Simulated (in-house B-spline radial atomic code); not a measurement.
**Te²⁺: levels and lines by CI+MBPT**

Question: what is the low spectrum of Te²⁺ as two electrons over the core [Kr] 4d10 5s2?

Method: configuration interaction of two valence electrons in the frozen-core Dirac-Hartree-Fock potential, then with screened core-valence correlation, Breit and QED (CI+MBPT), no-pair Dirac, B-spline basis. Code: an in-house B-spline radial atomic code, version 1.

## 1. What is computed

- element: tellurium (Z = 52)
- charge: +2
- core: [Kr] 4d10 5s2
- nucleus: mass number 130, rms radius 4.742 fm

## 2. The run, and its levels

Settings of the run, as the program recorded them:

```ini
basis_form = 3
Z = 52
core_configuration = [Kr] 4d10 5s2
rms_radius = 4.7423
mass_number = 130
speed_of_light = 137.035999084
box_radius = 22.5
lmax = 6
intervals = 65
virtual_cutoff = 5408.0
```

Started as:

```sh
$ python run_mb.py task.json out
```

The settings stand in task.json.

Further steps of the session: Matrix elements and lines.

What does the calculation give? Wanted: ground level; ionisation energy; first excited level; largest CI block.

The runs gave:

| quantity | value |
| --- | --- |
| ground level | 5p2 3P0 |
| ionisation energy | 27.907 eV (plain CI 26.808 eV) |
| first excited level | 5p2 3P1 at 4760 cm⁻¹ |
| largest CI block | 2746 |
| measured ionisation energy | 27.840 ± 0.04 eV (NIST Atomic Spectra Database, ionization energies) |

In words: The ground level is 5p2 3P0; the corrections beyond plain CI change the ionisation energy by +1.1 eV, to 27.907 eV. The lowest 5 levels have a mean term purity of 0.87, so spin-orbit coupling mixes the terms. The measured ionisation energy is 27.840 ± 0.04 eV, so the final value is off by +0.24 %. The outer s² shell is a soft core at so low a charge, so these levels are rough.

**Sources of the measured values.**

NIST Atomic Spectra Database, ionization energies reports: ionisation energy of Te²⁺ 27.84 ± 0.04 eV.

Run time: the run behind this took 3.2 min (wall time) on one thread (processor not recorded).
